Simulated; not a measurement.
**H₄NO₃V: one molecule under many settings**

How do the results and run time of H₄NO₃V respond when the settings are drawn wide?

Method: the settings change from run to run; program: unnamed code, Gaussian basis.

### Step 1. The geometry

The structure was relaxed beforehand with PBE0-D4 in a triple-zeta def2 set.

SMILES `[NH]=[V]([OH])([OH])[OH]`, 9 atoms, charge 0, spin multiplicity 1.

Atoms are counted from 1 here; the program's logs count them from 0.

Bond lengths: N1–V2 1.603 Å, N1–H6 1.010 Å, V2–O3 1.784 Å, V2–O4 1.784 Å, V2–O5 1.768 Å, O3–H7 0.964 Å, O4–H8 0.964 Å, O5–H9 0.959 Å. Angles: V2–N1–H6 172.2°, N1–V2–O3 107.0°, N1–V2–O4 107.0°, N1–V2–O5 111.6°, O3–V2–O4 112.3°, O3–V2–O5 109.5°, O4–V2–O5 109.5°, V2–O3–H7 115.7°, V2–O4–H8 115.7°, V2–O5–H9 123.3°.

Coordinates:

```tsv
atom	x (Å)	y (Å)	z (Å)
N1	-0.2202	1.2259	-1.0923
V2	0.0202	-0.0059	-0.0944
O3	1.7258	-0.4961	-0.2741
O4	-1.1089	-1.2982	-0.5811
O5	-0.2904	0.4486	1.5858
H6	-0.3366	1.9154	-1.8214
H7	2.0517	-1.1243	0.3799
H8	-1.1851	-2.0394	0.0298
H9	-0.5681	1.3278	1.8507
```

### Step 2. PBE0-DH/x2c-TZVPPall

File in.yaml:

```yaml
crystal:
  periodic: [false, false, false]
  atoms:
    - {symbol: N, position_ang: [-0.220153, 1.225865, -1.092281]}
    - {symbol: V, position_ang: [0.020191, -0.005942, -0.094369]}
    - {symbol: O, position_ang: [1.725812, -0.496140, -0.274104]}
    - {symbol: O, position_ang: [-1.108931, -1.298180, -0.581127]}
    - {symbol: O, position_ang: [-0.290387, 0.448594, 1.585774]}
    - {symbol: H, position_ang: [-0.336595, 1.915372, -1.821430]}
    - {symbol: H, position_ang: [2.051734, -1.124259, 0.379894]}
    - {symbol: H, position_ang: [-1.185061, -2.039383, 0.029846]}
    - {symbol: H, position_ang: [-0.568111, 1.327773, 1.850697]}
basis:
  gaussian: {orbitals: x2c-TZVPPall}
hamiltonian: {xc: {name: PBE0-DH}}
```

Started as:

```
dft run in.yaml --threads 4 --pin off --events-out ev --progress --plain --max-ram 10444MiB
```

Log:

```text
Functional definition: PBE0-DH
  name "PBE0-DH"
  cite "Brémond & Adamo, J. Chem. Phys. 135, 024106 (2011) doi:10.1063/1.3604569"
  cite "Perdew, Burke & Ernzerhof, Phys. Rev. Lett. 77, 3865 (1996) doi:10.1103/PhysRevLett.77.3865"
  parameter a = 1/2
  parameter c = 1/8
  exchange = (1 - a)*pbe_x + a*exact_x
  correlation = (1 - c)*pbe_c + c*(mp2_os + mp2_ss)
1583 factors; integrals over basis functions are off by at most 6.8e-4 eV
mean field evaluation 1: about -33497.6861 eV, gradient 1.1e2 eV
mean field evaluation 2: about -33497.8051 eV, gradient 1.1e2 eV
mean field evaluation 4: about -33512.3050 eV, gradient 5.6e1 eV
mean field evaluation 8: about -33517.3177 eV, gradient 3.6e-1 eV
mean field evaluation 16: about -33517.3439 eV, gradient 2.7e-3 eV
mean field evaluation 32: about -33474.5287 eV, gradient 9.2e1 eV
mean field -33517.34391927 eV, -1231.7396701615 hartree, gradient 4.9e-6 eV, S^2 0.000000; 0 other end points of the search recorded, 0 dependent functions left out
9 core orbitals not correlated: weight in the atoms' cores, before any rotation towards them, 1.000 or more for the frozen orbitals, at most 0.000 for the correlated occupied ones
reference -33517.34394064 eV, -1231.7396709467 hartree; 20, 20 occupied and 215, 215 virtual orbitals, 1583 factors
second order -56.21721311 eV of doubles, -0.00000000 eV of singles
Total energy: -33524.37109228 eV, -1231.9979140063 hartree
Relativity: scalar
```

It took 4.2 s on 4 threads of AMD EPYC 9R45, shared host; peak memory 0.9 GiB.

### Step 3. wB97X-V/def2-TZVP

This run has multiplicity 3, coordinates scaled by 1.25.

File in.yaml:

```yaml
crystal:
  periodic: [false, false, false]
  atoms:
    - {symbol: N, position_ang: [-0.275191, 1.532332, -1.365351]}
    - {symbol: V, position_ang: [0.025238, -0.007428, -0.117961]}
    - {symbol: O, position_ang: [2.157265, -0.620175, -0.342630]}
    - {symbol: O, position_ang: [-1.386164, -1.622724, -0.726409]}
    - {symbol: O, position_ang: [-0.362983, 0.560743, 1.982218]}
    - {symbol: H, position_ang: [-0.420744, 2.394215, -2.276787]}
    - {symbol: H, position_ang: [2.564668, -1.405323, 0.474867]}
    - {symbol: H, position_ang: [-1.481326, -2.549228, 0.037308]}
    - {symbol: H, position_ang: [-0.710139, 1.659716, 2.313371]}
basis:
  gaussian: {orbitals: def2-TZVP}
magnetization: {spin_polarized: true, initial_magnetization: 2}
hamiltonian: {xc: {name: wB97X-V}}
output: {forces: true}
```

Same command.

Log:

```text
Functional definition: wB97X-V
  name "wB97X-V"
  cite "Mardirossian & Head-Gordon, Phys. Chem. Chem. Phys. 16, 9904 (2014) doi:10.1039/C3CP54374A"
  cite "Becke, J. Chem. Phys. 107, 8554 (1997) doi:10.1063/1.475007"
  cite "Vydrov & Van Voorhis, J. Chem. Phys. 133, 244103 (2010) doi:10.1063/1.3521275"
  parameter omega = 0.3/bohr
  parameter cx = 0.167
  parameter cx1 = 0.603
  parameter cx2 = 1.194
  parameter css0 = 0.556
  parameter css1 = -0.257
  parameter cos0 = 1.219
  parameter cos1 = -1.850
  parameter b = 6.0
  parameter c = 0.01
  exchange = spin_sum(e_x_unif_sr(omega)*poly(b97_u_x, 1 - cx, cx1, cx2)) + cx*exact_x_sr(omega) + exact_x_lr(omega)
  correlation = spin_sum(e_c_pw_same_spin*poly(b97_u_same, css0, css1))
      + integral(e_c_pw_opposite_spin*poly(b97_u_opposite, cos0, cos1)) + vv10(b, c)
1246 factors; their error is unknown
270 factors; integrals over basis functions are off by at most 1.4e-5 eV
mean field evaluation 1: about -33351.4173 eV, gradient 7.3e1 eV
mean field evaluation 2: about -32759.1395 eV, gradient 4.2e2 eV
mean field evaluation 4: about -33372.1024 eV, gradient 1.9e1 eV
mean field evaluation 8: about -33373.2800 eV, gradient 5.3e-1 eV
mean field evaluation 16: about -33373.3511 eV, gradient 1.2e-1 eV
mean field evaluation 32: about -33373.4809 eV, gradient 1.7e-3 eV
mean field evaluation 64: about -33373.3214 eV, gradient 3.3e0 eV
mean field evaluation 96: about -33373.3742 eV, gradient 1.2e0 eV
mean field -33373.48085501 eV, -1226.4528000639 hartree, gradient 3.9e-8 eV, S^2 2.444276; 9 other end points of the search recorded, 0 dependent functions left out
the calculation of the forces begins
reference -33373.48085269 eV, -1226.4527999785 hartree; 30, 28 occupied and 163, 165 virtual orbitals, 1246 factors
Total energy: -33373.48085269 eV, -1226.4527999785 hartree
Atom 0 at    -0.275191     1.532332    -1.365351 Å, force    -0.310234     2.053377    -2.513209 eV/Å
Atom 1 at     0.025238    -0.007428    -0.117961 Å, force     0.474610    -2.310497     1.649181 eV/Å
Atom 2 at     2.157265    -0.620175    -0.342630 Å, force    -2.054238    -2.440318     4.003672 eV/Å
Atom 3 at    -1.386164    -1.622724    -0.726409 Å, force     2.174869    -1.239680     4.465121 eV/Å
Atom 4 at    -0.362983     0.560743     1.982218 Å, force    -0.978366     4.250569    -2.085830 eV/Å
Atom 5 at    -0.420744     2.394215    -2.276787 Å, force     0.601656    -3.580948     3.813892 eV/Å
Atom 6 at     2.564668    -1.405323     0.474867 Å, force    -2.303379     3.908073    -3.824928 eV/Å
Atom 7 at    -1.481326    -2.549228     0.037308 Å, force     0.654286     4.740929    -3.507786 eV/Å
Atom 8 at    -0.710139     1.659716     2.313371 Å, force     1.740797    -5.381504    -2.000113 eV/Å
Dipole moment:    -0.169510     0.702819    -0.274977 e Å
```

Wall time 69 s (4 threads of AMD EPYC 9R45, shared host); peak memory 1.1 GiB.

Largest force 5.999 eV/Å, dipole 3.72 D, ⟨S²⟩ 2.444. The spin excess of 0.44 shows a contaminated determinant.

### Step 4. wB97/x2c-TZVPPall

This run has atoms shaken by 0.03 Å, finite nuclei.

File in.yaml:

```yaml
crystal:
  periodic: [false, false, false]
  atoms:
    - {symbol: N, position_ang: [-0.185048, 1.240742, -1.112090]}
    - {symbol: V, position_ang: [0.007541, -0.002400, -0.138620]}
    - {symbol: O, position_ang: [1.694700, -0.480193, -0.248674]}
    - {symbol: O, position_ang: [-1.101569, -1.321025, -0.524520]}
    - {symbol: O, position_ang: [-0.224548, 0.416462, 1.555161]}
    - {symbol: H, position_ang: [-0.330006, 1.898877, -1.832350]}
    - {symbol: H, position_ang: [2.033286, -1.098266, 0.372104]}
    - {symbol: H, position_ang: [-1.183963, -2.008652, 0.005803]}
    - {symbol: H, position_ang: [-0.601911, 1.358819, 1.816539]}
basis:
  gaussian: {orbitals: x2c-TZVPPall, nuclear_model: gaussian}
hamiltonian: {xc: {name: wB97}}
output: {forces: true}
```

Same command.

Log:

```text
Functional definition: wB97
  name "wB97"
  cite "Chai & Head-Gordon, J. Chem. Phys. 128, 084106 (2008) doi:10.1063/1.2834918"
  cite "Becke, J. Chem. Phys. 107, 8554 (1997) doi:10.1063/1.475007"
  parameter omega = 0.4/bohr
  parameter cx1 = 1.13116
  parameter cx2 = -2.74915
  parameter cx3 = 12.0900
  parameter cx4 = -5.71642
  parameter css1 = -2.55352
  parameter css2 = 11.8926
  parameter css3 = -26.9452
  parameter css4 = 17.0927
  parameter cos1 = 3.99051
  parameter cos2 = -17.0066
  parameter cos3 = 1.07292
  parameter cos4 = 8.88211
  # The coefficients of nought are those of the uniform gas.
  exchange = spin_sum(e_x_unif_sr(omega)*poly(b97_u_x, 1, cx1, cx2, cx3, cx4)) + exact_x_lr(omega)
  correlation = spin_sum(e_c_pw_same_spin*poly(b97_u_same, 1, css1, css2, css3, css4))
      + integral(e_c_pw_opposite_spin*poly(b97_u_opposite, 1, cos1, cos2, cos3, cos4))
1295 factors; their error is unknown
353 factors; integrals over basis functions are off by at most 2.0e-5 eV
mean field evaluation 1: about -33518.7359 eV, gradient 1.1e2 eV
mean field evaluation 2: about -33323.2826 eV, gradient 4.4e2 eV
mean field evaluation 4: about -33538.0619 eV, gradient 2.2e1 eV
mean field evaluation 8: about -33538.7097 eV, gradient 3.2e-1 eV
mean field evaluation 16: about -33538.7040 eV, gradient 2.9e-3 eV
mean field -33538.70395395 eV, -1232.5246369578 hartree, gradient 4.8e-5 eV, S^2 0.000000; 0 other end points of the search recorded, 0 dependent functions left out
the calculation of the forces begins
reference -33538.70394251 eV, -1232.5246365373 hartree; 29, 29 occupied and 215, 215 virtual orbitals, 1295 factors
Total energy: -33538.70394251 eV, -1232.5246365373 hartree
Relativity: scalar
Atom 0 at    -0.185048     1.240742    -1.112090 Å, force    -0.114889    -0.562566     0.535737 eV/Å
Atom 1 at     0.007541    -0.002400    -0.138620 Å, force     0.244232     0.167132     0.544119 eV/Å
Atom 2 at     1.694700    -0.480193    -0.248674 Å, force     0.334880     0.537049    -1.080037 eV/Å
Atom 3 at    -1.101569    -1.321025    -0.524520 Å, force     0.219177     4.613489    -4.175685 eV/Å
Atom 4 at    -0.224548     0.416462     1.555161 Å, force    -1.592906     3.485525     1.206134 eV/Å
Atom 5 at    -0.330006     1.898877    -1.832350 Å, force    -0.169662     0.780595    -0.841807 eV/Å
Atom 6 at     2.033286    -1.098266     0.372104 Å, force     0.395123    -0.800634     0.816118 eV/Å
Atom 7 at    -1.183963    -2.008652     0.005803 Å, force    -0.656295    -5.005162     3.832134 eV/Å
Atom 8 at    -0.601911     1.358819     1.816539 Å, force     1.340339    -3.215428    -0.836714 eV/Å
Dipole moment:    -0.095094     0.091524     0.257067 e Å
```

Run time: 3.6 s. Hardware: 4 threads of AMD EPYC 9R45, shared host; peak memory 0.52 GiB.

Largest force 6.338 eV/Å, dipole 1.39 D.

### Step 5. r2SCAN50/6-31G*

Options: D3(BJ) with three-body dispersion.

File in.yaml:

```yaml
crystal:
  periodic: [false, false, false]
  atoms:
    - {symbol: N, position_ang: [-0.220153, 1.225865, -1.092281]}
    - {symbol: V, position_ang: [0.020191, -0.005942, -0.094369]}
    - {symbol: O, position_ang: [1.725812, -0.496140, -0.274104]}
    - {symbol: O, position_ang: [-1.108931, -1.298180, -0.581127]}
    - {symbol: O, position_ang: [-0.290387, 0.448594, 1.585774]}
    - {symbol: H, position_ang: [-0.336595, 1.915372, -1.821430]}
    - {symbol: H, position_ang: [2.051734, -1.124259, 0.379894]}
    - {symbol: H, position_ang: [-1.185061, -2.039383, 0.029846]}
    - {symbol: H, position_ang: [-0.568111, 1.327773, 1.850697]}
basis:
  gaussian: {orbitals: "6-31G*"}
hamiltonian: {xc: {name: r2SCAN50}, dispersion: d3bjatm}
output: {forces: true}
```

Launched as before.

Log:

```text
Functional definition: r2SCAN50
  name "r2SCAN50"
  cite "Bursch, Neugebauer, Ehlert & Grimme, J. Chem. Phys. 156, 134105 (2022) doi:10.1063/5.0086040"
  cite "Furness, Kaplan, Ning, Perdew & Sun, J. Phys. Chem. Lett. 11, 8208 (2020) doi:10.1021/acs.jpclett.0c02405"
  cite "Furness, Kaplan, Ning, Perdew & Sun, J. Phys. Chem. Lett. 11, 9248 (2020) doi:10.1021/acs.jpclett.0c03077"
  parent r2scan
  parameter a = 0.5
  parameter k0 = 0.174
  parameter k1 = 0.065
  parameter a1 = 4.9479
  exchange = (1 - a)*r2scan_x(k0 = k0, k1 = k1, a1 = a1) + a*exact_x
  correlation = r2scan_c
1029 factors; integrals over basis functions are off by at most 9.5e-4 eV
mean field evaluation 1: about -33352.6593 eV, gradient 1.1e2 eV
mean field evaluation 2: about -33050.0065 eV, gradient 4.5e2 eV
mean field evaluation 4: about -33373.2184 eV, gradient 2.4e1 eV
mean field evaluation 8: about -33374.1587 eV, gradient 4.4e-1 eV
mean field evaluation 16: about -33374.1900 eV, gradient 3.3e-4 eV
mean field -33374.18999193 eV, -1226.4788603651 hartree, gradient 4.5e-5 eV, S^2 0.000000; 0 other end points of the search recorded, 0 dependent functions left out
the calculation of the forces begins
reference -33374.19001132 eV, -1226.4788610774 hartree; 29, 29 occupied and 75, 75 virtual orbitals, 1029 factors
Total energy: -33374.25060451 eV, -1226.4810878363 hartree
Atom 0 at    -0.220153     1.225865    -1.092281 Å, force     0.218718    -1.164215     1.017978 eV/Å
Atom 1 at     0.020191    -0.005942    -0.094369 Å, force    -0.157006     0.812334    -0.667239 eV/Å
Atom 2 at     1.725812    -0.496140    -0.274104 Å, force    -0.654472    -0.001534     0.288397 eV/Å
Atom 3 at    -1.108931    -1.298180    -0.581127 Å, force     0.487606     0.321924     0.412290 eV/Å
Atom 4 at    -0.290387     0.448594     1.585774 Å, force     0.073462     0.000486    -0.683426 eV/Å
Atom 5 at    -0.336595     1.915372    -1.821430 Å, force     0.039976    -0.204603     0.166517 eV/Å
Atom 6 at     2.051734    -1.124259     0.379894 Å, force    -0.141524     0.227577    -0.200225 eV/Å
Atom 7 at    -1.185061    -2.039383     0.029846 Å, force     0.039806     0.278608    -0.180755 eV/Å
Atom 8 at    -0.568111     1.327773     1.850697 Å, force     0.093433    -0.270577    -0.153538 eV/Å
Dipole moment:    -0.066473     0.103971     0.337434 e Å
```

It took 1.7 s on 4 threads of AMD EPYC 9R45, shared host.

Largest force 1.562 eV/Å, dipole 1.73 D.

### Step 6. B97M-V/def2-mTZVPP

This run has charge +1, multiplicity 2, the search for lower states set to off.

Changes to in.yaml since step 5:

```diff
@@ -13,4 +13,7 @@
 basis:
-  gaussian: {orbitals: "6-31G*"}
-hamiltonian: {xc: {name: r2SCAN50}, dispersion: d3bjatm}
+  gaussian: {orbitals: def2-mTZVPP}
+total_charge: 1
+magnetization: {spin_polarized: true, initial_magnetization: 1}
+hamiltonian: {xc: {name: B97M-V}}
+scf: {lower_state_search: off}
 output: {forces: true}
```

Launched as before.

Log:

```text
Functional definition: B97M-V
  name "B97M-V"
  cite "Mardirossian & Head-Gordon, J. Chem. Phys. 142, 074111 (2015) doi:10.1063/1.4907719"
  cite "Becke, J. Chem. Phys. 107, 8554 (1997) doi:10.1063/1.475007"
  cite "Vydrov & Van Voorhis, J. Chem. Phys. 133, 244103 (2010) doi:10.1063/1.3521275"
  # Of w^i u^j: cxij and so on, Table III.
  parameter cx00 = 1.000
  parameter cx01 = 1.308
  parameter cx02 = 1.901
  parameter cx10 = 0.416
  parameter cx11 = 3.070
  parameter css00 = 1.000
  parameter css02 = -1.855
  parameter css10 = -5.668
  parameter css32 = -20.497
  parameter css42 = -20.364
  parameter cos00 = 1.000
  parameter cos01 = 1.573
  parameter cos03 = -6.298
  parameter cos10 = 2.535
  parameter cos32 = -6.427
  parameter b = 6.0
  parameter c = 0.01
  gx(w, u) = cx00 + cx01*u + cx02*u^2 + (cx10 + cx11*u)*w
  gss(w, u) = css00 + css02*u^2 + css10*w + (css32*w^3 + css42*w^4)*u^2
  gos(w, u) = cos00 + cos01*u + cos03*u^3 + cos10*w + cos32*w^3*u^2
  exchange = spin_sum(e_x_unif_s*gx(b97_w, b97_u_x))
  correlation = spin_sum(e_c_pw_mod_same_spin*gss(b97_w, b97_u_same))
      + integral(e_c_pw_mod_opposite_spin*gos(b97_w_opposite, b97_u_opposite)) + vv10(b, c)
these checks for a lower state are left out or cut short: stability, starts, cluster_reference, orbital_swaps, neighbouring_geometries, increment
1197 factors; their error is unknown
mean field evaluation 1: about -33345.7057 eV, gradient 9.1e1 eV
mean field evaluation 2: about -32789.3850 eV, gradient 4.0e2 eV
mean field evaluation 4: about -33358.6710 eV, gradient 6.4e1 eV
mean field evaluation 8: about -33372.0290 eV, gradient 2.0e0 eV
mean field evaluation 16: about -33372.0391 eV, gradient 8.9e-3 eV
mean field evaluation 32: about -33372.0391 eV, gradient 2.6e-6 eV
mean field -33372.03906553 eV, -1226.3998152777 hartree, gradient 2.6e-6 eV, S^2 0.771757; 0 other end points of the search recorded, 0 dependent functions left out
the calculation of the forces begins
reference -33372.03910282 eV, -1226.3998166482 hartree; 29, 28 occupied and 120, 121 virtual orbitals, 1197 factors
Total energy: -33372.03910282 eV, -1226.3998166482 hartree
Atom 0 at    -0.220153     1.225865    -1.092281 Å, force    -0.767478     3.876225    -3.048751 eV/Å
Atom 1 at     0.020191    -0.005942    -0.094369 Å, force     0.949368    -4.624613     3.328281 eV/Å
Atom 2 at     1.725812    -0.496140    -0.274104 Å, force    -1.446262     0.317917     0.178978 eV/Å
Atom 3 at    -1.108931    -1.298180    -0.581127 Å, force     1.002388     1.010688     0.443681 eV/Å
Atom 4 at    -0.290387     0.448594     1.585774 Å, force     0.286922    -0.602616    -1.077360 eV/Å
Atom 5 at    -0.336595     1.915372    -1.821430 Å, force    -0.048083     0.286239    -0.300411 eV/Å
Atom 6 at     2.051734    -1.124259     0.379894 Å, force     0.628777    -0.149547     0.159665 eV/Å
Atom 7 at    -1.185061    -2.039383     0.029846 Å, force    -0.477437    -0.462081     0.040174 eV/Å
Atom 8 at    -0.568111     1.327773     1.850697 Å, force    -0.128197     0.347788     0.275743 eV/Å
Dipole moment:    -0.082231     0.262638     0.069389 e Å
Checks for a lower state left out: stability, starts, cluster_reference, orbital_swaps, neighbouring_geometries, increment
```

It took 3.8 s on 4 threads of AMD EPYC 9R45, shared host.

Largest force 5.776 eV/Å, ⟨S²⟩ 0.772.

### Step 7. PBE0-DH/6-31G*

Options: charge -1, multiplicity 2.

Changes to in.yaml since step 6:

```diff
@@ -13,7 +13,5 @@
 basis:
-  gaussian: {orbitals: def2-mTZVPP}
-total_charge: 1
+  gaussian: {orbitals: "6-31G*"}
+total_charge: -1
 magnetization: {spin_polarized: true, initial_magnetization: 1}
-hamiltonian: {xc: {name: B97M-V}}
-scf: {lower_state_search: off}
-output: {forces: true}
+hamiltonian: {xc: {name: PBE0-DH}}
```

The command is unchanged.

Log:

```text
Functional definition: PBE0-DH
  name "PBE0-DH"
  cite "Brémond & Adamo, J. Chem. Phys. 135, 024106 (2011) doi:10.1063/1.3604569"
  cite "Perdew, Burke & Ernzerhof, Phys. Rev. Lett. 77, 3865 (1996) doi:10.1103/PhysRevLett.77.3865"
  parameter a = 1/2
  parameter c = 1/8
  exchange = (1 - a)*pbe_x + a*exact_x
  correlation = (1 - c)*pbe_c + c*(mp2_os + mp2_ss)
1029 factors; integrals over basis functions are off by at most 9.5e-4 eV
mean field evaluation 1: about -33341.0682 eV, gradient 6.8e1 eV
mean field evaluation 2: about -33341.0945 eV, gradient 6.8e1 eV
mean field evaluation 4: about -33349.7364 eV, gradient 6.0e1 eV
mean field evaluation 8: about -33361.9573 eV, gradient 5.7e0 eV
mean field evaluation 16: about -33362.6087 eV, gradient 8.2e-1 eV
mean field evaluation 32: about -33362.7482 eV, gradient 2.9e-6 eV
mean field evaluation 64: about -33330.9882 eV, gradient 4.5e1 eV
mean field evaluation 96: about -33349.8402 eV, gradient 8.0e0 eV
mean field -33362.74817682 eV, -1226.0583814153 hartree, gradient 2.9e-6 eV, S^2 0.762781; 6 other end points of the search recorded, 0 dependent functions left out
9 core orbitals not correlated: weight in the atoms' cores, before any rotation towards them, 1.000 or more for the frozen orbitals, at most 0.000 for the correlated occupied ones
reference -33362.74821542 eV, -1226.0583828337 hartree; 21, 20 occupied and 74, 75 virtual orbitals, 1029 factors
second order -38.53241878 eV of doubles, -0.00000000 eV of singles
Total energy: -33367.56476777 eV, -1226.2353878676 hartree
```

Wall time 6.5 s (4 threads of AMD EPYC 9R45, shared host); peak memory 0.5 GiB.

⟨S²⟩ 0.763.

[end of part 1 of 2]
